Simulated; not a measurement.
# AlN with one N vacancy: a line through a two-coordinate scan

Aim: follow the energy of AlN with one N vacancy (15 atoms in the cell, cell charge +3) along one coordinate, path of N9 from its site (0) to the vacancy (1), 2.836 Å, with the other held at shift of N9 across the path, along [0 0 1] = 0.000 Å.

Computed with an electronic-structure code (DFT LDA, scalar-relativistic, plane waves, PAW, unless a step's input says otherwise).

3 further runs of the same task are left out: 3 set aside as unsound or not needed.

## (1) Starting point

It takes space group Fm-3m (No. 225, cubic). Conventional cell: a = 4.011 Å, b = 4.011 Å, c = 4.011 Å, α = 90.00°, β = 90.00°, γ = 90.00°. Around Al (site symmetry m-3m) lie 6 N at 2.01 Å. N (site symmetry m-3m) has 6 Al at 2.01 Å as nearest neighbours.

Coordinates:

```cif
data_structure
_symmetry_space_group_name_H-M 'Fm-3m'
_symmetry_Int_Tables_number 225
_cell_length_a 4.0109
_cell_length_b 4.0109
_cell_length_c 4.0109
_cell_angle_alpha 90.000
_cell_angle_beta 90.000
_cell_angle_gamma 90.000
_cell_volume 64.53
loop_
_atom_site_label
_atom_site_type_symbol
_atom_site_symmetry_multiplicity
_atom_site_Wyckoff_symbol
_atom_site_fract_x
_atom_site_fract_y
_atom_site_fract_z
_atom_site_occupancy
Al1 Al 4 b 0.50000 0.00000 0.00000 1
N1 N 4 a 0.00000 0.00000 0.00000 1
```

It goes back to an entry of the Materials Project, which need not be the stable form.

This cell was relaxed beforehand with the same method: volume 8.07 Å³/atom, gap on the mesh 4.71 eV.

## (2) What is varied

Atoms count from 1 in the order of the input.

An atom moved over a plane that holds its own site and a neighbouring vacancy.

The axes are (1) path of N9 from its site (0) to the vacancy (1), 2.836 Å: 11 values from −0.125 to 1.125; (2) shift of N9 across the path, along [0 0 1]: 9 values from −0.500 Å.

Nothing else is relaxed (all other atoms held at the sites of the perfect crystal). Points are written as (first, second).

## (3) Grid point (−0.125, 0.000 Å)

Contents of input.yaml:

```yaml
crystal:
  lattice:
    - [-4.0109247379, 4.0109247379, 0.0]
    - [-4.0109247379, 0.0, 4.0109247379]
    - [0.0, 4.0109247379, 4.0109247379]
  atoms:
    - { symbol: Al, position: [0.75, 0.75, 0.75] }
    - { symbol: Al, position: [0.25, 0.75, 0.75] }
    - { symbol: Al, position: [0.75, 0.25, 0.75] }
    - { symbol: Al, position: [0.75, 0.75, 0.25] }
    - { symbol: Al, position: [0.25, 0.25, 0.75] }
    - { symbol: Al, position: [0.25, 0.75, 0.25] }
    - { symbol: Al, position: [0.75, 0.25, 0.25] }
    - { symbol: Al, position: [0.25, 0.25, 0.25] }
    - { symbol: "N", position: [0.5625, 1.0, 0.5] }
    - { symbol: "N", position: [1.0, 0.5, 0.5] }
    - { symbol: "N", position: [1.0, 1.0, 0.0] }
    - { symbol: "N", position: [0.5, 0.5, 0.5] }
    - { symbol: "N", position: [0.5, 1.0, 0.0] }
    - { symbol: "N", position: [1.0, 0.5, 0.0] }
    - { symbol: "N", position: [0.5, 0.5, 0.0] }
total_charge: 3
basis:
  ecutwfc: 420
kpoints:
  mp_grid: { grid: [4, 4, 4] }
hamiltonian:
  xc: lda
  pseudopotentials: { kind: paw }
scf:
  occupations: { method: gaussian, width: 0.05 }
output:
  forces: true
  stress: true
  eigenvalues: true
  write_density: true
  write_potential: true
  elf: true
  volumetric_format: npy
```

Launch:

```console
$ dft run input.yaml --threads 4 --pin off --max-ram 8192MiB --backend cpu --events-out ev --progress --plain --runs-dir out
```

The program printed:

```text
Warning: RAYON_NUM_THREADS=4 ignored (pool sized by the plan → 4); use --threads N
Engine: dft, aarch64-unknown-linux-gnu
Pseudopotentials: kind: paw
Pseudopotential: Al, paw, valence charge 3, recommended cutoff 420 eV (normal), Al.paw
Pseudopotential: N, paw, valence charge 5, recommended cutoff 420 eV (normal), N.paw
Functional definition: SPW92
  exchange = slater_x
  correlation = pw_c
Crystal: 15 atoms, lattice volume = 129.052 Å³
Basis set: ecut = 420 eV, 2565 PW (Γ)
Bands: 43, of which v1, the nominal top of the filled ones, is band 28 counted from 1 (27 counted from 0)
Symmetry: 4 space group operations
Space group: Imm2 (ITA 44), of the structure as read, at distance tolerance 5.1e-5 Å
k-points: 18 of 64 (time reversal used)
Non-local potential: Al, projectors of the file, l = 0: 2, l = 1: 2, l = 2: 1
Non-local potential: N, projectors of the file, l = 0: 2, l = 1: 2, l = 2: 1
PAW form: soft (Blöchl's): semilocal exchange-correlation on the pseudo side does not see the compensation charge
PAW frozen core: Al, regenerated for the run's functional, and the local potential with it (the file was generated under x = pbe(κ = 0.804, μ = 0.2195149727645171), c = pbe(β = 0.06672455060314922))
PAW frozen core: N, regenerated for the run's functional, and the local potential with it (the file was generated under x = pbe(κ = 0.804, μ = 0.2195149727645171), c = pbe(β = 0.06672455060314922))
PAW one-centre angular grid: Al, 110 points (default); XC on 64 Gauss nodes
PAW one-centre angular grid: N, 110 points (default); XC on 64 Gauss nodes
Initial density: superposition of atomic densities (neutral atoms scaled as one to the charged cell's electrons: chi_scale 0, normalization atom), corrected by the library's trained network
Initial wavefunctions: pseudopotential atomic-orbital guess
Functional: x = slater, c = lda
SCF iter   1: F=—  HF=-6775.964963 eV  |F-HF|=—  |Δ(HF+E_count)|=         —  Δρ=8.11e-2  dr2=1.69e1  ethr=1.77e-3  ⟨swp⟩=8.4  Hψ=4262  notcnv=0  defer=62
preconditioner: auto → Resta (q_TF=auto, 2.374 Å⁻¹)  ε∞=4.0  [insulator: Δε(μ)=0.135 eV  Ē_g=14.041 eV  σ=0.050 eV  W_gap=0.94  n_scr=26 (ndim 8)  ℏωp=24.5 eV  f_vac=0.000  D(μ)=0.11/eV (n_scr^D=0)  ε∞_Penn≈4.0]
SCF iter   2: F=—  HF=-6771.593186 eV  |F-HF|=—  |Δ(HF+E_count)|=    4.37e0  Δρ=2.21e-2  dr2=1.40e0  ethr=1.77e-3  ⟨swp⟩=3.9  Hψ=1618  notcnv=0  defer=189
SCF iter   3: F=—  HF=-6771.254788 eV  |F-HF|=—  |Δ(HF+E_count)|=   3.38e-1  Δρ=1.27e-2  dr2=2.21e-1  ethr=1.77e-3  ⟨swp⟩=2.4  Hψ=1022  notcnv=0  defer=179
SCF iter   4: F=—  HF=-6771.202686 eV  |F-HF|=—  |Δ(HF+E_count)|=   5.21e-2  Δρ=4.43e-3  dr2=4.40e-2  ethr=3.95e-4  ⟨swp⟩=2.7  Hψ=1155  notcnv=0  defer=174
SCF iter   5: F=—  HF=-6771.190487 eV  |F-HF|=—  |Δ(HF+E_count)|=   1.22e-2  Δρ=1.38e-3  dr2=6.46e-3  ethr=7.85e-5  ⟨swp⟩=3.1  Hψ=1194  notcnv=0  defer=170
SCF iter   6: F=—  HF=-6771.188853 eV  |F-HF|=—  |Δ(HF+E_count)|=   1.63e-3  Δρ=1.42e-4  dr2=4.04e-5  ethr=1.15e-5  ⟨swp⟩=1.7  Hψ=691  notcnv=0  defer=170
SCF iter   7: F=—  HF=-6771.188829 eV  |F-HF|=—  |Δ(HF+E_count)|=   2.35e-5  Δρ=2.69e-5  dr2=9.42e-7  ethr=7.22e-8  ⟨swp⟩=2.1  Hψ=1118  notcnv=0  defer=170
SCF iter   8: F=—  HF=-6771.188829 eV  |F-HF|=—  |Δ(HF+E_count)|=   1.69e-7  Δρ=7.87e-6  dr2=1.55e-7  ethr=1.79e-10  ⟨swp⟩=21.7  Hψ=7348  notcnv=0
SCF iter   9: F=-6771.188829 eV  HF=-6771.188829 eV  |F-HF|=5.17e-10  |Δ(HF+E_count)|=   3.36e-8  Δρ=6.65e-7  dr2=6.81e-10  ethr=1.79e-10  ⟨swp⟩=7.6  Hψ=3638  notcnv=0
SCF 1 converged in 9 iterations: F = -6771.188829 eV  dr2 = 6.81e-10
SCF converged after 9 iterations
Free energy (F): -6771.188829 eV
Harris-Foulkes:  -6771.188829 eV  (|F-HF|=5.17e-10)
Internal energy: -6771.181958 eV  (E = F + TS)
E sigma→0 (E₀):  -6771.185394 eV
Entropy (-TS):   -0.006871 eV (-0.458 meV/atom)
Fermi energy:    10.065594 eV
--- Per-component energies (eV) ---
  E_band       = 233.238423
  E_kinetic    = 1110.194147
  E_local      = -1353.962491  (includes V_loc(G=0)·N_el)
  E_nonlocal   = 398.391365
  E_hartree    = 502.033066
  E_xc         = -722.527693
  E_vxc        = -755.939353  (∫ρ·V_xc dr)
  E_paw        = -4370.068905  (= ΣΔE_a)
  E_vpaw       = -169.512416  (= ΣTr[D̂ρ^β])
  E_aug_tail   = 0.000614  (compensation charges beyond the density's cutoff)
  E_ewald      = -2336.248102
  E_core_change = 1.006041  (= ΣΔE_core)
  E_smearing   = -0.006871  (= −TS)
  E_closure    = -0.000000  (closes the sum)
  E_deformation_potential = 64.170130  (in the stress; not in F)
  Σ components = -6771.188829   (vs F -6771.188829, Δ=0.00e0)
--- Forces (eV/Å), atoms counted from 1 ---
  atom   1  Al     2.79138679     1.96271907     0.00000000
  atom   2  Al     0.16014923     2.84387189     0.00000000
  atom   3  Al    -0.04805767     0.04805767     2.66241334
  atom   4  Al    -0.22524965     0.22524965    -0.02690686
  atom   5  Al    -0.22524965     0.22524965     0.02690686
  atom   6  Al    -0.04805767     0.04805767    -2.66241334
  atom   7  Al    -1.96271907    -2.79138679    -0.00000000
  atom   8  Al    -2.84387189    -0.16014923     0.00000000
  atom   9  N      3.12425484    -3.12425484     0.00000000
  atom  10  N      0.07910490     0.50570668    -0.77958269
  atom  11  N     -0.50570668    -0.07910490    -0.77958269
  atom  12  N     -0.50570668    -0.07910490     0.77958269
  atom  13  N      0.07910490     0.50570668     0.77958269
  atom  14  N      0.02848101    -0.02848101     0.00000000
  atom  15  N      0.10213519    -0.10213519     0.00000000
  max |Σ_I F_I| component: 2.11e-6 eV/Å
--- Stress (GPa, compression-positive) ---
       33.101109       2.267027       0.000000
        2.267027      33.101109       0.000000
        0.000000       0.000000      30.259125
  P = ⅓ Tr σ = 32.1538 GPa (321.538 kbar)
--- Band table (eV; the first three rows and the last of 18) ---
  k-point 0: bands = ["-6.5093", "-3.5302", "-3.5129", "-3.5072", "-2.7918", "-2.5452", "-2.5230", "2.5379", "2.7606", "2.7616", "2.8282", "3.6757", "3.7170", "3.8173", "6.7603", "7.7041", "7.7627", "7.9310", "8.4412", "8.4627", "8.5335", "9.3665", "9.4563", "9.4572", "9.5773", "9.6045", "10.2474", "10.3465", "10.3933", "15.3391", "15.8722", "16.0326", "16.1360", "16.3432", "16.3752", "16.9527", "16.9858", "17.0045", "17.1848", "17.3246", "17.3452", "18.1192", "21.2769"]
  k-point 1: bands = ["-6.2049", "-4.1532", "-3.5246", "-3.3495", "-2.8985", "-2.8352", "-2.6321", "2.8735", "3.0749", "3.2976", "3.4740", "3.8386", "4.1279", "4.5099", "6.7931", "7.0176", "7.1614", "7.9839", "8.2930", "8.3390", "8.4344", "8.5832", "8.7083", "9.0074", "9.3736", "9.4871", "9.5810", "10.1899", "10.2364", "14.4922", "15.5330", "15.9471", "16.4291", "16.7080", "17.1310", "17.3788", "17.7699", "18.0461", "18.2006", "18.2425", "18.4004", "18.8517", "20.4001"]
  k-point 2: bands = ["-5.4811", "-5.1719", "-3.4061", "-3.1569", "-3.1345", "-2.9553", "-2.8835", "2.8353", "3.8267", "3.9635", "3.9917", "4.5942", "4.7831", "5.4269", "6.2493", "6.6751", "6.7799", "6.8965", "6.9575", "7.3253", "8.4012", "8.6444", "8.6722", "8.6767", "9.2961", "9.4299", "9.9653", "10.0831", "10.0908", "12.5936", "15.5748", "15.8220", "17.3540", "17.6926", "17.7427", "17.9104", "17.9265", "18.1180", "18.1774", "19.1260", "20.0743", "20.3996", "20.6134"]
  k-point 17: bands = ["-4.8349", "-4.7780", "-4.6810", "-4.0293", "-2.8025", "-2.7858", "-2.6678", "3.1097", "4.5993", "4.6273", "4.9271", "4.9781", "5.2301", "5.4578", "5.7667", "5.8636", "6.4724", "6.5641", "6.5835", "8.0379", "8.0766", "8.1230", "8.2872", "8.3288", "8.5174", "9.2773", "9.3420", "9.3861", "10.8388", "13.4499", "13.6068", "14.8800", "18.4804", "18.8856", "19.0353", "19.2891", "19.3232", "19.5366", "19.7173", "19.9515", "20.0404", "20.4868", "20.4956"]
```

It took 7.1 s on 4 threads of Arm Neoverse N1, shared host; peak memory 0.43 GiB.

Axes a, b and c in the maps are those of this run's conventional cell (a, b, c = 5.672, 8.022, 5.672 Å).

Density in a lattice plane of the grid's cell (edges 5.67 and 5.67 Å, at 0.000 of the third edge), which holds Al and N.

Values in e/Å³, 12 rows by 12 columns:
```
2.47 1.37 0.44 0.21 0.44 1.38 2.46 1.41 0.44 0.20 0.44 1.41
0.54 0.44 0.21 0.09 0.21 0.44 0.54 0.44 0.21 0.08 0.21 0.44
0.21 0.21 0.09 0.05 0.09 0.21 0.21 0.20 0.08 0.05 0.08 0.20
0.54 0.44 0.21 0.09 0.21 0.44 0.54 0.44 0.21 0.08 0.21 0.44
2.50 1.37 0.43 0.20 0.43 1.37 2.48 1.42 0.44 0.20 0.44 1.42
3.55 2.48 0.54 0.21 0.54 2.47 3.60 2.50 0.54 0.21 0.54 2.51
2.47 1.41 0.44 0.20 0.44 1.41 2.46 1.38 0.44 0.21 0.44 1.38
0.54 0.44 0.21 0.08 0.21 0.44 0.54 0.44 0.21 0.09 0.21 0.44
0.21 0.20 0.08 0.05 0.08 0.20 0.21 0.21 0.09 0.05 0.09 0.21
0.54 0.44 0.21 0.08 0.21 0.44 0.54 0.44 0.21 0.09 0.21 0.44
2.50 1.42 0.44 0.20 0.44 1.42 2.49 1.37 0.43 0.20 0.43 1.37
3.51 2.51 0.55 0.21 0.55 2.50 3.56 2.47 0.54 0.21 0.54 2.48
```
Columns run along the first of these edges and rows up along the second, over one cell in 12 and 12 even steps from the bottom left corner. Atoms in the plane (fractional): Al at (0.75, 0.25), Al at (0.25, 0.25), Al at (0.75, 0.75), Al at (0.25, 0.75), N at (0.50, 0.00), N at (0.00, 0.00), N at (0.50, 0.50), N at (0.00, 0.50).

ELF in the same plane.

Values, 12 rows by 12 columns:
```
0.69 0.82 0.66 0.17 0.66 0.82 0.68 0.84 0.67 0.16 0.67 0.84
0.65 0.65 0.31 0.02 0.31 0.65 0.65 0.67 0.31 0.01 0.32 0.67
0.17 0.17 0.02 0.04 0.01 0.17 0.17 0.16 0.01 0.03 0.02 0.16
0.66 0.65 0.30 0.02 0.30 0.65 0.66 0.67 0.30 0.01 0.31 0.67
0.69 0.82 0.65 0.17 0.65 0.82 0.69 0.85 0.67 0.15 0.67 0.85
0.00 0.69 0.65 0.17 0.65 0.69 0.00 0.71 0.66 0.17 0.66 0.71
0.68 0.84 0.67 0.16 0.67 0.84 0.68 0.82 0.66 0.17 0.66 0.82
0.64 0.67 0.31 0.01 0.31 0.67 0.64 0.65 0.31 0.02 0.31 0.65
0.17 0.16 0.01 0.03 0.01 0.16 0.17 0.17 0.01 0.04 0.02 0.17
0.66 0.67 0.31 0.01 0.30 0.68 0.66 0.65 0.30 0.01 0.30 0.65
0.70 0.85 0.67 0.15 0.67 0.85 0.70 0.82 0.65 0.17 0.65 0.82
0.01 0.71 0.66 0.17 0.66 0.70 0.00 0.69 0.65 0.17 0.65 0.69
```
Columns run along the first of these edges and rows up along the second, over one cell in 12 and 12 even steps from the bottom left corner. Atoms in the plane (fractional): Al at (0.75, 0.25), Al at (0.25, 0.25), Al at (0.75, 0.75), Al at (0.25, 0.75), N at (0.50, 0.00), N at (0.00, 0.00), N at (0.50, 0.50), N at (0.00, 0.50).

Both are smooth fields of the valence electrons: close to the nuclei they are not physical.

Maxima of ELF outside the ion cores: 0.87 on the N–Al line, 0.7 Å from N; 0.85 in the shell around N, 0.7 Å from N; 0.67 between the atoms, 1.7 Å from Al.

## (4) Grid point (0.000, 0.000 Å)

Edit input.yaml of step 3 so:

```diff
@@ -14,3 +14,3 @@
     - { symbol: Al, position: [0.25, 0.25, 0.25] }
-    - { symbol: "N", position: [0.5625, 1.0, 0.5] }
+    - { symbol: "N", position: [0.5, 1.0, 0.5] }
     - { symbol: "N", position: [1.0, 0.5, 0.5] }
```

Launch:

```console
$ dft run input.yaml --threads 4 --pin off --max-ram 8192MiB --backend cpu --events-out ev --progress --plain --runs-dir out
```

The program printed, shortened:

```text
Warning: RAYON_NUM_THREADS=4 ignored (pool sized by the plan → 4); use --threads N
[...]
[... 4 set-up lines as earlier in the session ...]
[...]
Crystal: 15 atoms, lattice volume = 129.052 Å³
Basis set: ecut = 420 eV, 2565 PW (Γ)
Bands: 43, of which v1, the nominal top of the filled ones, is band 28 counted from 1 (27 counted from 0)
Symmetry: 48 space group operations
Space group: Fm-3m (ITA 225), of the structure as read, at distance tolerance 5.1e-5 Å
k-points: 8 of 64
[...]
SCF iter   1: F=—  HF=-6776.583393 eV  |F-HF|=—  |Δ(HF+E_count)|=         —  Δρ=8.09e-2  dr2=1.70e1  ethr=1.77e-3  ⟨swp⟩=9.1  Hψ=1896  notcnv=0  defer=26
[...]
SCF iter   8: F=-6771.949230 eV  HF=-6771.949230 eV  |F-HF|=4.81e-9  |Δ(HF+E_count)|=   9.65e-7  Δρ=2.78e-6  dr2=8.86e-9  ethr=1.79e-10  ⟨swp⟩=29.6  Hψ=3441  notcnv=0
[...]
SCF converged after 8 iterations
Free energy (F): -6771.949230 eV
[...]
E sigma→0 (E₀):  -6771.944798 eV
Entropy (-TS):   -0.008864 eV (-0.591 meV/atom)
Fermi energy:    10.084585 eV
[...]
--- Forces (eV/Å), atoms counted from 1 ---
  atom   1  Al     2.69074522    -0.00000000    -0.00000000
  atom   2  Al     0.00000000     2.69074522    -0.00000000
  atom   3  Al     0.00000000     0.00000000     2.69074522
  atom   4  Al    -0.00000000     0.00000000     0.00000000
  atom   5  Al     0.00000000     0.00000000     0.00000000
  atom   6  Al     0.00000000     0.00000000    -2.69074522
  atom   7  Al    -0.00000000    -2.69074522     0.00000000
  atom   8  Al    -2.69074522     0.00000000     0.00000000
[...]
--- Stress (GPa, compression-positive) ---
       29.088051      -0.000000       0.000000
        0.000000      29.088051       0.000000
        0.000000      -0.000000      29.088051
  P = ⅓ Tr σ = 29.0881 GPa (290.881 kbar)
--- Band table (eV; the first three rows and the last of 8) ---
[...]
```

Wall time 3.6 s (4 threads of Arm Neoverse N1, shared host); peak memory 0.44 GiB.

Density in a lattice plane of the grid's cell (edges 5.67 and 5.67 Å, at 0.250 of the third edge), which holds Al.

Values in e/Å³, 12 rows by 12 columns:
```
0.24 0.21 0.19 0.20 0.24 0.26 0.24 0.21 0.19 0.20 0.24 0.26
0.24 0.19 0.09 0.09 0.19 0.24 0.24 0.19 0.09 0.09 0.19 0.24
0.22 0.20 0.09 0.05 0.09 0.20 0.22 0.21 0.09 0.05 0.09 0.21
0.25 0.24 0.19 0.09 0.09 0.19 0.24 0.24 0.20 0.09 0.08 0.20
0.25 0.27 0.24 0.20 0.19 0.21 0.24 0.27 0.25 0.19 0.14 0.19
0.19 0.25 0.24 0.22 0.24 0.24 0.22 0.25 0.25 0.19 0.14 0.15
0.14 0.19 0.20 0.21 0.24 0.26 0.24 0.22 0.20 0.19 0.14 0.12
0.14 0.14 0.08 0.09 0.19 0.24 0.24 0.20 0.09 0.09 0.14 0.14
0.19 0.18 0.08 0.05 0.09 0.21 0.22 0.21 0.09 0.05 0.08 0.18
0.25 0.25 0.20 0.09 0.09 0.20 0.24 0.24 0.19 0.09 0.09 0.20
0.25 0.27 0.24 0.21 0.19 0.21 0.24 0.26 0.24 0.20 0.19 0.22
0.22 0.24 0.24 0.22 0.24 0.24 0.22 0.24 0.24 0.22 0.24 0.24
```
Columns run along the first of these edges and rows up along the second, over one cell in 12 and 12 even steps from the bottom left corner. Atoms in the plane (fractional): Al at (0.75, 0.75), Al at (0.25, 0.75), Al at (0.75, 0.25), Al at (0.25, 0.25).

ELF in the same plane.

Ten even steps from ' ' (0.01) to '@' (0.46):
```
++====++++==--==**##%%##++==++++++======**####**
##++==--::::--==**##%%%%##++==--::::--==**##%%%%
****--..      ::==********++--..      ::==******
====--..        ..--========--          ..--====
------..          ..------==--..          ..--==
++====--..        ..--====++++==::        ..==++
####****==..      ..--++****####**--      ::**##
@@@@%%##++==::::::----++**##%%@@@@%%**--::==##@@
@@@@@@%%**======++++====++**%%@@@@@@%%##++**##@@
%%@@@@%%**==--==**##**++==++**%%@@@@%%##******##
##%%@@%%##++====**##%%**++==++**%%@@%%##**++++**
******++==----==**##%%##**++==--==++******++++++
**++--..      ..==**####****--..      ::==++****
##**==..        ..==++++++++--          ..==####
%%%%##--          ..==========..          --##%%
@@@@@@##::        ..--++++++++==..        ::**@@
@@@@@@%%**::      ..==****####**==::      ..++%%
##%%%%%%**==--::::--==++**##%%##**==--::::--==**
++**####**======++++++==++**####**++====++++====
====******==--==**##**++==++**##**======**##**==
```
Columns run along the first of these edges and rows up along the second, over one cell in 24 and 20 even steps from the bottom left corner. Atoms in the plane (fractional): Al at (0.75, 0.75), Al at (0.25, 0.75), Al at (0.75, 0.25), Al at (0.25, 0.25).

Both are smooth fields of the valence electrons: close to the nuclei they are not physical.

Outside the cores ELF peaks at 0.86 on the N–Al line, 0.8 Å from N; 0.86 in the shell around N, 0.7 Å from N; 0.68 between the atoms, 1.9 Å from Al.

## (5) The run at (0.250, 0.000 Å)

Edit input.yaml of step 4 so:

```diff
@@ -14,3 +14,3 @@
     - { symbol: Al, position: [0.25, 0.25, 0.25] }
-    - { symbol: "N", position: [0.5, 1.0, 0.5] }
+    - { symbol: "N", position: [0.375, 1.0, 0.5] }
     - { symbol: "N", position: [1.0, 0.5, 0.5] }
```

Launch:

```console
$ dft run input.yaml --threads 4 --pin off --max-ram 8192MiB --backend cpu --events-out ev --progress --plain --runs-dir out
```

The program printed, shortened:

```text
Warning: RAYON_NUM_THREADS=4 ignored (pool sized by the plan → 4); use --threads N
[...]
[... 4 set-up lines as earlier in the session ...]
[...]
Crystal: 15 atoms, lattice volume = 129.052 Å³
Basis set: ecut = 420 eV, 2565 PW (Γ)
Bands: 43, of which v1, the nominal top of the filled ones, is band 28 counted from 1 (27 counted from 0)
[... 2 set-up lines as earlier in the session ...]
k-points: 18 of 64 (time reversal used)
[...]
SCF iter   1: F=—  HF=-6773.587739 eV  |F-HF|=—  |Δ(HF+E_count)|=         —  Δρ=8.03e-2  dr2=1.61e1  ethr=1.77e-3  ⟨swp⟩=7.7  Hψ=4109  notcnv=0  defer=78
[...]
SCF iter   8: F=-6768.788311 eV  HF=-6768.788311 eV  |F-HF|=1.17e-8  |Δ(HF+E_count)|=   1.21e-7  Δρ=4.49e-6  dr2=1.99e-8  ethr=1.79e-10  ⟨swp⟩=20.7  Hψ=7116  notcnv=0
[...]
SCF converged after 8 iterations
Free energy (F): -6768.788311 eV
[...]
E sigma→0 (E₀):  -6768.786226 eV
Entropy (-TS):   -0.004170 eV (-0.278 meV/atom)
Fermi energy:    10.184952 eV
[...]
--- Forces (eV/Å), atoms counted from 1 ---
  atom   1  Al     3.19299195     1.27886000     0.00000000
  atom   2  Al     7.70487988     5.09397894     0.00000000
  atom   3  Al     0.02650491    -0.02650491     2.94574090
  atom   4  Al     0.44129604    -0.44129604    -0.53624524
  atom   5  Al     0.44129604    -0.44129604     0.53624524
  atom   6  Al     0.02650491    -0.02650491    -2.94574090
  atom   7  Al    -1.27886000    -3.19299195     0.00000000
  atom   8  Al    -5.09397894    -7.70487988     0.00000000
[...]
--- Stress (GPa, compression-positive) ---
       44.178186      10.333202       0.000000
       10.333202      44.178186      -0.000000
        0.000000      -0.000000      33.924610
  P = ⅓ Tr σ = 40.7603 GPa (407.603 kbar)
--- Band table (eV; the first three rows and the last of 18) ---
[...]
```

Run time: 6.3 s. Hardware: 4 threads of Arm Neoverse N1, shared host; peak memory 0.43 GiB.

(Continued in part 2 of 2.)
